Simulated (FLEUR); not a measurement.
# InPt (R-3m) in FLEUR: further runs

Runs on InPt. Level: PBEsol. Tasks: band structure.

Everything below comes from runs of FLEUR MaX-R8.1 (later development tree). Logs are shortened: lines on timing, memory, paths and dates and some standing lists are left out, and cuts for length are marked.

## 1. The crystal as given

Symmetry: R-3m, No. 166, trigonal system. The conventional cell has a = 3.267 Å, b = 3.267 Å, c = 13.405 Å, α = 90.00°, β = 90.00°, γ = 120.00°. Pt (site symmetry -3m) has 6 In at 2.92 Å and 6 Pt at 3.27 Å as nearest neighbours. In (site symmetry -3m) is surrounded by 6 Pt at 2.92 Å and 6 In at 3.27 Å.

The cell comes from a database or a generator and needn't be the stable form of this composition.

## 2. Band structure, PBEsol

Contents of inp.xml:

```xml
<?xml version="1.0" encoding="UTF-8" standalone="no"?>
<fleurInput fleurInputVersion="0.39">
   <comment>
      InPt                                                                                                
   </comment>
   <calculationSetup>
      <cutoffs Kmax="4.78" Gmax="14.8" GmaxXC="14.8" numbands="0"/>
      <scfLoop itmax="60" minDistance="0.00001" maxIterBroyd="15" imix="Anderson" alpha="0.05" precondParam="0.0" spinf="2.0" sdNocoIR="T"/>
      <coreElectrons ctail="T" frcor="F" kcrel="0" coretail_lmax="0"/>
      <xcFunctional name="PBEs" relativisticCorrections="F"/>
      <magnetism jspins="1"/>
      <soc l_soc="F" theta="0.0" phi="0.0" spav="F"/>
      <expertModes spex="0" secvar="F"/>
      <geometryOptimization l_f="F" forcealpha="1.0" forcemix="BFGS" epsdisp="0.00001" epsforce="0.00001"/>
      <ldaU l_linMix="F" mixParam="0.05" spinf="1.0"/>
   </calculationSetup>
   <cell>
      <bzIntegration valenceElectrons="39.0" mode="hist" fermiSmearingEnergy="0.00183747">
         <kPointListSelection listName="default-1"/>
         <!-- k-points included here -->
         <xi:include xmlns:xi="http://www.w3.org/2001/XInclude" href="kpts.xml"> </xi:include>
      </bzIntegration>
      <!-- symmetry operations included here -->
      <xi:include xmlns:xi="http://www.w3.org/2001/XInclude" href="sym.xml"> </xi:include>
      <bulkLattice scale="1.0">
         <bravaisMatrix>
[... 33 lines left out ...]
         <energyParameters s="5" p="5" d="4" f="4"/>
         <lo type="SCLO" l="0" n="4" eDeriv="0"/>
         <lo type="SCLO" l="1" n="4" eDeriv="0"/>
         <lo type="SCLO" l="1" n="4" eDeriv="1"/>
         <lo type="SCLO" l="2" n="4" eDeriv="2"/>
         <lo type="SCLO" l="3" n="4" eDeriv="2"/>
      </species>
   </atomSpecies>
   <atomGroups>
      <atomGroup species="Platinum (Pt)">
         <relPos label="                   1">.0000000000 .0000000000 .0000000000</relPos>
         <force calculate="T" relaxXYZ="TTT"/>
      </atomGroup>
      <atomGroup species="Indium (In)">
         <relPos label="                   2">1.000/2.000 1.000/2.000 1.000/2.000</relPos>
         <force calculate="T" relaxXYZ="TTT"/>
      </atomGroup>
   </atomGroups>
   <output dos="F" band="F" slice="F">
      <checks vchk="F" cdinf="F"/>
      <bandDOS minEnergy="-.5*Htr" maxEnergy="0.5*Htr" sigma="0.015" storeEVData="T"/>
      <vacuumDOS vacdos="F" integ="F" star="F" nstars="0" locx1="0.0" locy1="0.0" locx2="0.0" locy2="0.0" nstm="0" tworkf="0.0"/>
      <unfoldingBand unfoldBand="F" supercellX="1" supercellY="1" supercellZ="1"/>
      <plotting iplot="0" polar="F">
         <plot TwoD="T" vec1="  1.0  0.0  0.0" vec2="  0.0  1.0  0.0" vec3="  0.0  0.0  1.0" zero="  0.0  0.0  0.0" file="plot"/>
      </plotting>
      <chargeDensitySlicing numkpt="0" minEigenval="0.0" maxEigenval="0.0" nnne="0" pallst="F"/>
      <specialOutput eonly="F"/>
      <moessbauerParams electricFieldGradient="T" isomerShift="T" coreHyperfine="T" valenceHyperfine="T"/>
      <magneticCircularDichroism mcd="F" energyLo="-10.0" energyUp="0.0"/>
   </output>
  <!-- We include the file relax.xml here to enable relaxations (see documentation) -->
  <xi:include xmlns:xi="http://www.w3.org/2001/XInclude" href="relax.xml"> <xi:fallback/> </xi:include>
</fleurInput>
```

Contents of crystal.txt:

```
InPt
&input cartesian=F /
1.6335245062  0.9431158134  4.4683632714
-1.6335245062  0.9431158134  4.4683632714
0.0000000000  -1.8862316268  4.4683632714
1.8897261246
1.0 1.0 1.0

2
78 0.0000000000  0.0000000000  0.0000000000
49 0.5000000000  0.5000000000  0.5000000000

&kpt div1=10 div2=10 div3=10 gamma=T /
```

Contents of inp.xml (bands):

```
<?xml version="1.0" encoding="UTF-8" standalone="no"?>
<fleurInput fleurInputVersion="0.39">
   <comment>
      InPt                                                                                                
   </comment>
   <calculationSetup>
      <cutoffs Kmax="4.78" Gmax="14.8" GmaxXC="14.8" numbands="0"/>
      <scfLoop itmax="60" minDistance="0.00001" maxIterBroyd="15" imix="Anderson" alpha="0.05" precondParam="0.0" spinf="2.0" sdNocoIR="T"/>
      <coreElectrons ctail="T" frcor="F" kcrel="0" coretail_lmax="0"/>
      <xcFunctional name="PBEs" relativisticCorrections="F"/>
      <magnetism jspins="1"/>
      <soc l_soc="F" theta="0.0" phi="0.0" spav="F"/>
      <expertModes spex="0" secvar="F"/>
      <geometryOptimization l_f="F" forcealpha="1.0" forcemix="BFGS" epsdisp="0.00001" epsforce="0.00001"/>
      <ldaU l_linMix="F" mixParam="0.05" spinf="1.0"/>
   </calculationSetup>
   <cell>
      <bzIntegration valenceElectrons="39.0" mode="hist" fermiSmearingEnergy="0.00183747">
         <kPointListSelection listName="path-1"/>
         <!-- k-points included here -->
         <xi:include xmlns:xi="http://www.w3.org/2001/XInclude" href="kpts.xml"> </xi:include>
      </bzIntegration>
      <!-- symmetry operations included here -->
      <xi:include xmlns:xi="http://www.w3.org/2001/XInclude" href="sym.xml"> </xi:include>
      <bulkLattice scale="1.0">
         <bravaisMatrix>
[... 34 lines left out ...]
         <lo type="SCLO" l="0" n="4" eDeriv="0"/>
         <lo type="SCLO" l="1" n="4" eDeriv="0"/>
         <lo type="SCLO" l="1" n="4" eDeriv="1"/>
         <lo type="SCLO" l="2" n="4" eDeriv="2"/>
         <lo type="SCLO" l="3" n="4" eDeriv="2"/>
      </species>
   </atomSpecies>
   <atomGroups>
      <atomGroup species="Platinum (Pt)">
         <relPos label="                   1">.0000000000 .0000000000 .0000000000</relPos>
         <force calculate="T" relaxXYZ="TTT"/>
      </atomGroup>
      <atomGroup species="Indium (In)">
         <relPos label="                   2">1.000/2.000 1.000/2.000 1.000/2.000</relPos>
         <force calculate="T" relaxXYZ="TTT"/>
      </atomGroup>
   </atomGroups>
   <output dos="F" band="T" slice="F">
      <checks vchk="F" cdinf="F"/>
      <bandDOS minEnergy="-.5*Htr" maxEnergy="0.5*Htr" sigma="0.015" storeEVData="T"/>
      <vacuumDOS vacdos="F" integ="F" star="F" nstars="0" locx1="0.0" locy1="0.0" locx2="0.0" locy2="0.0" nstm="0" tworkf="0.0"/>
      <unfoldingBand unfoldBand="F" supercellX="1" supercellY="1" supercellZ="1"/>
      <plotting iplot="0" polar="F">
         <plot TwoD="T" vec1="  1.0  0.0  0.0" vec2="  0.0  1.0  0.0" vec3="  0.0  0.0  1.0" zero="  0.0  0.0  0.0" file="plot"/>
      </plotting>
      <chargeDensitySlicing numkpt="0" minEigenval="0.0" maxEigenval="0.0" nnne="0" pallst="F"/>
      <specialOutput eonly="F"/>
      <moessbauerParams electricFieldGradient="T" isomerShift="T" coreHyperfine="T" valenceHyperfine="T"/>
      <magneticCircularDichroism mcd="F" energyLo="-10.0" energyUp="0.0"/>
   </output>
  <!-- We include the file relax.xml here to enable relaxations (see documentation) -->
  <xi:include xmlns:xi="http://www.w3.org/2001/XInclude" href="relax.xml"> <xi:fallback/> </xi:include>
</fleurInput>
```

Potentials or basis: all-electron, FLAPW.

Started as:

```bash
$ inpgen -f crystal.txt -profile fastHighL
$ # inp.xml edited to the form shown
$ fleur_MPI
$ fleur_MPI   # second run, on inp.xml (bands)
```

What it wrote:

```text
Welcome to FLEUR        (www.flapw.de)
      MaX-Release 8.1          (www.max-centre.eu)

 ========== k-point set info ==========
 Selected k-point list: default-1
 k-point list type: mesh
 10 x 10 x 10
 Number of k points: 116

 ------------Calculation Setup---------------------------
 Number of MPI-tasks      :            1
 Number of PE/node        :            1
 Number of OMP-threads    :            1
 Most efficient MPI parallelization for:
           1           2           4          29          58         116
 Additional eigenvalue parallelization possible
 Number of basis functions:          602
 Approximate size of matrices (H+S) per k-point:         0.005 GB
 --------------------------------------------------------
 Iteration:     1   Distance:      11.09632682 me/bohr^3
 Iteration:     2   Distance:       9.88814031 me/bohr^3
 Iteration:     3   Distance:       5.03101433 me/bohr^3
 Iteration:     4   Distance:       2.28715865 me/bohr^3
 Iteration:     5   Distance:       1.54490327 me/bohr^3
 Iteration:     6   Distance:       0.54678336 me/bohr^3
 Iteration:     7   Distance:       0.17946266 me/bohr^3
 Iteration:     8   Distance:       0.08632645 me/bohr^3
 Iteration:     9   Distance:       0.01539848 me/bohr^3
 Iteration:    10   Distance:       0.01464266 me/bohr^3
 Iteration:    11   Distance:       0.00179715 me/bohr^3
 Iteration:    12   Distance:       0.00217716 me/bohr^3
 Iteration:    13   Distance:       0.00027117 me/bohr^3
 Iteration:    14   Distance:       0.00015961 me/bohr^3
 Iteration:    15   Distance:       0.00015423 me/bohr^3
 Iteration:    16   Distance:       0.00011722 me/bohr^3
 Iteration:    17   Distance:       0.00005329 me/bohr^3
 Iteration:    18   Distance:       0.00001717 me/bohr^3
 Iteration:    19   Distance:       0.00000416 me/bohr^3

 ********************************************************************
 Run finished successfully
 Stop message:
   all done
 ********************************************************************
```

Wall time 4.6 min (1 thread of Arm Neoverse V2, shared host); peak memory 0.09 GiB.

Results:

* Free energy: -661840.5942 eV
* Band gap along the path: none (metal or under the smearing width)
* Valence electrons inside the program's atomic spheres: Pt 16.35; In 17.97 (radii Pt 2.51, In 2.05 bohr)

Levels at the corners of the path, in eV from the Fermi level:
| point | band 16 | band 17 | band 18 | band 19 | band 20 | band 21 | band 22 | band 23 | band 24 | band 25 |
| --- | --- | --- | --- | --- | --- | --- | --- | --- | --- | --- |
| Γ | -2.47 | -2.47 | -1.78 | -1.78 | -0.99 | 2.53 | 9.67 | 9.67 | 11.25 | 12.54 |
| L | -3.99 | -3.22 | -2.48 | -0.87 | 0.30 | 3.24 | 4.28 | 7.70 | 8.49 | 9.33 |
| B1 | -3.18 | -2.97 | -2.37 | -0.29 | 0.46 | 0.51 | 1.73 | 5.88 | 7.06 | 10.75 |
| B | -3.18 | -2.97 | -2.37 | -0.29 | 0.46 | 0.51 | 1.73 | 5.88 | 7.06 | 10.75 |
| Z | -3.11 | -2.61 | -2.61 | -1.90 | -1.90 | 10.47 | 11.00 | 11.17 | 11.17 | 12.36 |
| Γ | -2.47 | -2.47 | -1.78 | -1.78 | -0.99 | 2.53 | 9.67 | 9.67 | 11.25 | 12.54 |
| X | -3.35 | -2.92 | -2.54 | -0.15 | 0.06 | 0.61 | 3.18 | 4.00 | 8.36 | 8.98 |
| Q | -3.35 | -2.92 | -2.54 | -0.15 | 0.06 | 0.61 | 3.18 | 4.00 | 8.36 | 8.98 |
| F | -2.82 | -2.41 | -2.01 | -0.86 | -0.26 | 0.59 | 2.91 | 4.98 | 9.48 | 10.45 |
| P1 | -3.19 | -2.15 | -1.59 | -1.29 | -0.90 | 0.60 | 4.73 | 5.53 | 8.96 | 10.22 |
| Z | -3.11 | -2.61 | -2.61 | -1.90 | -1.90 | 10.47 | 11.00 | 11.17 | 11.17 | 12.36 |
| L | -3.99 | -3.22 | -2.48 | -0.87 | 0.30 | 3.24 | 4.28 | 7.70 | 8.49 | 9.33 |
| P | -3.19 | -2.15 | -1.59 | -1.29 | -0.90 | 0.60 | 4.73 | 5.53 | 8.96 | 10.22 |

Core levels (eV from the Fermi level):
| atom | levels |
| --- | --- |
| 1 Pt | 1s1/2 -78284.2, 2s1/2 -13739.3, 2p1/2 -13167.6, 2p3/2 -11439.2, 3s1/2 -3224.1, 3p1/2 -2967.8, 3p3/2 -2587.9, 4s1/2 -689.7, 3d3/2 -2161.3, 3d5/2 -2079.4, 4p1/2 -581.1, 4p3/2 -490.5, 4d3/2 -312.6, 4d5/2 -295.7, 4f5/2 -68.4, 4f7/2 -64.9 |
| 2 In | 1s1/2 -27718.1, 2s1/2 -4145.7, 2p1/2 -3866.4, 2p3/2 -3655.7, 3s1/2 -783.0, 3p1/2 -670.3, 3p3/2 -632.2, 3d3/2 -432.7, 3d5/2 -424.9 |

Caveat: spin-orbit coupling is left out, which moves the levels of the heavy elements.

## 3. Band structure, PBEsol

This run uses another cell than the first one, of 19.71 Å³/atom, 0.955 times its volume.

Changes to inp.xml since step 2:

```diff
@@ -26,5 +26,5 @@
          <bravaisMatrix>
-            <row-1>    3.0869139345404544     1.7822305911053586     8.4439828081677000</row-1>
-            <row-2>   -3.0869139345404544     1.7822305911053586     8.4439828081677000</row-2>
-            <row-3>    0.0000000000000000    -3.5644611822107173     8.4439828081677000</row-3>
+            <row-1>    3.0394153970339621     1.7548072975454587     8.3140547170056909</row-1>
+            <row-2>   -3.0394153970339621     1.7548072975454587     8.3140547170056909</row-2>
+            <row-3>    0.0000000000000000    -3.5096145952798898     8.3140547170056909</row-3>
          </bravaisMatrix>
@@ -51,3 +51,3 @@
       <species name="Indium (In)" element="In" atomicNumber="49">
-         <mtSphere radius="2.05" gridPoints="761" logIncrement="0.017"/>
+         <mtSphere radius="2.05" gridPoints="751" logIncrement="0.017"/>
          <atomicCutoffs lmax="9" lnonsphr="9"/>
```

Contents of crystal.txt:

```
InPt
&input cartesian=F /
1.6083893626  0.9286040314  4.3996082865
-1.6083893626  0.9286040314  4.3996082865
0.0000000000  -1.8572080629  4.3996082865
1.8897261246
1.0 1.0 1.0

2
78 0.0000000000  0.0000000000  0.0000000000
49 0.5000000000  0.5000000000  0.5000000000

&kpt div1=10 div2=10 div3=10 gamma=T /
```

Changes to inp.xml (bands) since step 2:

```diff
@@ -26,5 +26,5 @@
          <bravaisMatrix>
-            <row-1>    3.0869139345404544     1.7822305911053586     8.4439828081677000</row-1>
-            <row-2>   -3.0869139345404544     1.7822305911053586     8.4439828081677000</row-2>
-            <row-3>    0.0000000000000000    -3.5644611822107173     8.4439828081677000</row-3>
+            <row-1>    3.0394153970339621     1.7548072975454587     8.3140547170056909</row-1>
+            <row-2>   -3.0394153970339621     1.7548072975454587     8.3140547170056909</row-2>
+            <row-3>    0.0000000000000000    -3.5096145952798898     8.3140547170056909</row-3>
          </bravaisMatrix>
@@ -51,3 +51,3 @@
       <species name="Indium (In)" element="In" atomicNumber="49">
-         <mtSphere radius="2.05" gridPoints="761" logIncrement="0.017"/>
+         <mtSphere radius="2.05" gridPoints="751" logIncrement="0.017"/>
          <atomicCutoffs lmax="9" lnonsphr="9"/>
```

Potentials or basis: all-electron, FLAPW.

Started as:

```bash
$ inpgen -f crystal.txt -profile fastHighL
$ # inp.xml edited to the form shown
$ fleur_MPI
$ fleur_MPI   # second run, on inp.xml (bands)
```

What it wrote:

```text
Welcome to FLEUR        (www.flapw.de)
      MaX-Release 8.1          (www.max-centre.eu)

 ========== k-point set info ==========
 Selected k-point list: default-1
 k-point list type: mesh
 10 x 10 x 10
 Number of k points: 116

 ------------Calculation Setup---------------------------
 Number of MPI-tasks      :            1
 Number of PE/node        :            1
 Number of OMP-threads    :            1
 Most efficient MPI parallelization for:
           1           2           4          29          58         116
 Additional eigenvalue parallelization possible
 Number of basis functions:          575
 Approximate size of matrices (H+S) per k-point:         0.005 GB
 --------------------------------------------------------
 Iteration:     1   Distance:      11.49540433 me/bohr^3
 Iteration:     2   Distance:      10.23312709 me/bohr^3
 Iteration:     3   Distance:       5.16629387 me/bohr^3
 Iteration:     4   Distance:       2.34672470 me/bohr^3
 Iteration:     5   Distance:       1.57380489 me/bohr^3
 Iteration:     6   Distance:       0.55341511 me/bohr^3
 Iteration:     7   Distance:       0.18484040 me/bohr^3
 Iteration:     8   Distance:       0.08174793 me/bohr^3
 Iteration:     9   Distance:       0.01560383 me/bohr^3
 Iteration:    10   Distance:       0.01477167 me/bohr^3
 Iteration:    11   Distance:       0.00218073 me/bohr^3
 Iteration:    12   Distance:       0.00098090 me/bohr^3
 Iteration:    13   Distance:       0.00065543 me/bohr^3
 Iteration:    14   Distance:       0.00007583 me/bohr^3
 Iteration:    15   Distance:       0.00007435 me/bohr^3
 Iteration:    16   Distance:       0.00006496 me/bohr^3
 Iteration:    17   Distance:       0.00004404 me/bohr^3
 Iteration:    18   Distance:       0.00001585 me/bohr^3
 Iteration:    19   Distance:       0.00000532 me/bohr^3

 ********************************************************************
 Run finished successfully
 Stop message:
   all done
 ********************************************************************
```

output (bands):

```text
Welcome to FLEUR        (www.flapw.de)
      MaX-Release 8.1          (www.max-centre.eu)

 ========== k-point set info ==========
 Selected k-point list: path-1
 k-point list type: path
 Number of k points: 60

 ------------Calculation Setup---------------------------
 Number of MPI-tasks      :            1
 Number of PE/node        :            1
 Number of OMP-threads    :            1
 Most efficient MPI parallelization for:
           1           2           3           4           5           6          10          12          15          20          30          60
 Additional eigenvalue parallelization possible
 Number of basis functions:          575
 Approximate size of matrices (H+S) per k-point:         0.005 GB
 --------------------------------------------------------
 Fermi energy correction for metals:
 Fermi energy in bands.* files may not be consistent with last density.
 Please correct it manually (e.g. in band.gnu file).

 Note: Band structure data (together with different weights) is also stored in the banddos.hdf file.
       A convenient way of extracting and plotting the data from that file is by making use of the

 ********************************************************************
 Run finished successfully
 Stop message:
   Charge density postprocessing done.
 ********************************************************************
```

out.xml (last iteration):

```text
<iteration numberForCurrentRun="   19" overallNumber="   19">
         <energyParameters units="Htr">
            <atomicEP atomType="1" spin="1" branch="6s" branchLowest="-3.17" branchHighest="1.58" value="0.2691918310"/>
            <atomicEP atomType="1" spin="1" branch="6p" branchLowest="-1.47" branchHighest="2.50" value="0.4396843554"/>
            <atomicEP atomType="1" spin="1" branch="5d" branchLowest="-10.69" branchHighest="0.57" value="0.3360226491"/>
            <atomicEP atomType="1" spin="1" branch="5f" branchLowest="-2.02" branchHighest="2.58" value="0.7310398445"/>
[... 138 lines left out ...]
            </atomTypeDependentContributions>
            <tkbTimesEntropy value="0.0003165438"/>
            <freeEnergy value="-24322.1990540480"/>
            <extrapolationTo0K value="-24322.1988957761"/>
         </totalEnergy>
         <densityConvergence units="me/bohr^3">
            <chargeDensity spin="1" distance="0.0000053195"/>
         </densityConvergence>
      </iteration>
```

It took 4.2 min on 1 thread of Arm Neoverse V2, shared host; peak memory 0.09 GiB.

What came out:

```
Free energy                                           : -661840.7528 eV
Band gap along the path                               : none (metal or under the smearing width)
Valence electrons inside the program's atomic spheres : Pt 16.39; In 17.99 (radii Pt 2.51, In 2.05 bohr)
```

Levels at the corners of the path, in eV from the Fermi level:
```csv
point,band 16,band 17,band 18,band 19,band 20,band 21,band 22,band 23,band 24,band 25
Γ,-2.64,-2.64,-1.88,-1.88,-1.13,2.76,10.00,10.00,11.26,12.62
L,-4.08,-3.45,-2.64,-0.90,0.35,3.28,4.46,7.99,8.73,9.57
B1,-3.40,-3.18,-2.51,-0.36,0.49,0.65,1.79,6.09,7.29,11.06
B,-3.40,-3.18,-2.51,-0.36,0.49,0.65,1.79,6.09,7.29,11.06
Z,-3.32,-2.79,-2.79,-2.02,-2.02,10.69,11.30,11.66,11.66,12.53
Γ,-2.64,-2.64,-1.88,-1.88,-1.13,2.76,10.00,10.00,11.26,12.62
X,-3.57,-3.14,-2.69,-0.20,0.10,0.71,3.28,4.18,8.62,9.23
Q,-3.57,-3.14,-2.69,-0.20,0.10,0.71,3.28,4.18,8.62,9.23
F,-3.04,-2.53,-2.12,-0.89,-0.38,0.71,3.18,5.07,9.67,10.79
P1,-3.40,-2.27,-1.71,-1.37,-0.94,0.69,4.99,5.66,9.16,10.51
Z,-3.32,-2.79,-2.79,-2.02,-2.02,10.69,11.30,11.66,11.66,12.53
L,-4.08,-3.45,-2.64,-0.90,0.35,3.28,4.46,7.99,8.73,9.57
P,-3.40,-2.27,-1.71,-1.37,-0.94,0.69,4.99,5.66,9.16,10.51
```

Core levels (eV from the Fermi level):
| atom | levels |
| --- | --- |
| 1 Pt | 1s1/2 -78284.3, 2s1/2 -13739.4, 2p1/2 -13167.7, 2p3/2 -11439.4, 3s1/2 -3224.2, 3p1/2 -2967.9, 3p3/2 -2588.0, 4s1/2 -689.9, 3d3/2 -2161.4, 3d5/2 -2079.5, 4p1/2 -581.2, 4p3/2 -490.6, 4d3/2 -312.7, 4d5/2 -295.9, 4f5/2 -68.5, 4f7/2 -65.1 |
| 2 In | 1s1/2 -27718.1, 2s1/2 -4145.7, 2p1/2 -3866.4, 2p3/2 -3655.7, 3s1/2 -783.0, 3p1/2 -670.3, 3p3/2 -632.2, 3d3/2 -432.7, 3d5/2 -424.9 |

Caveat: spin-orbit coupling is left out, which moves the levels of the heavy elements.
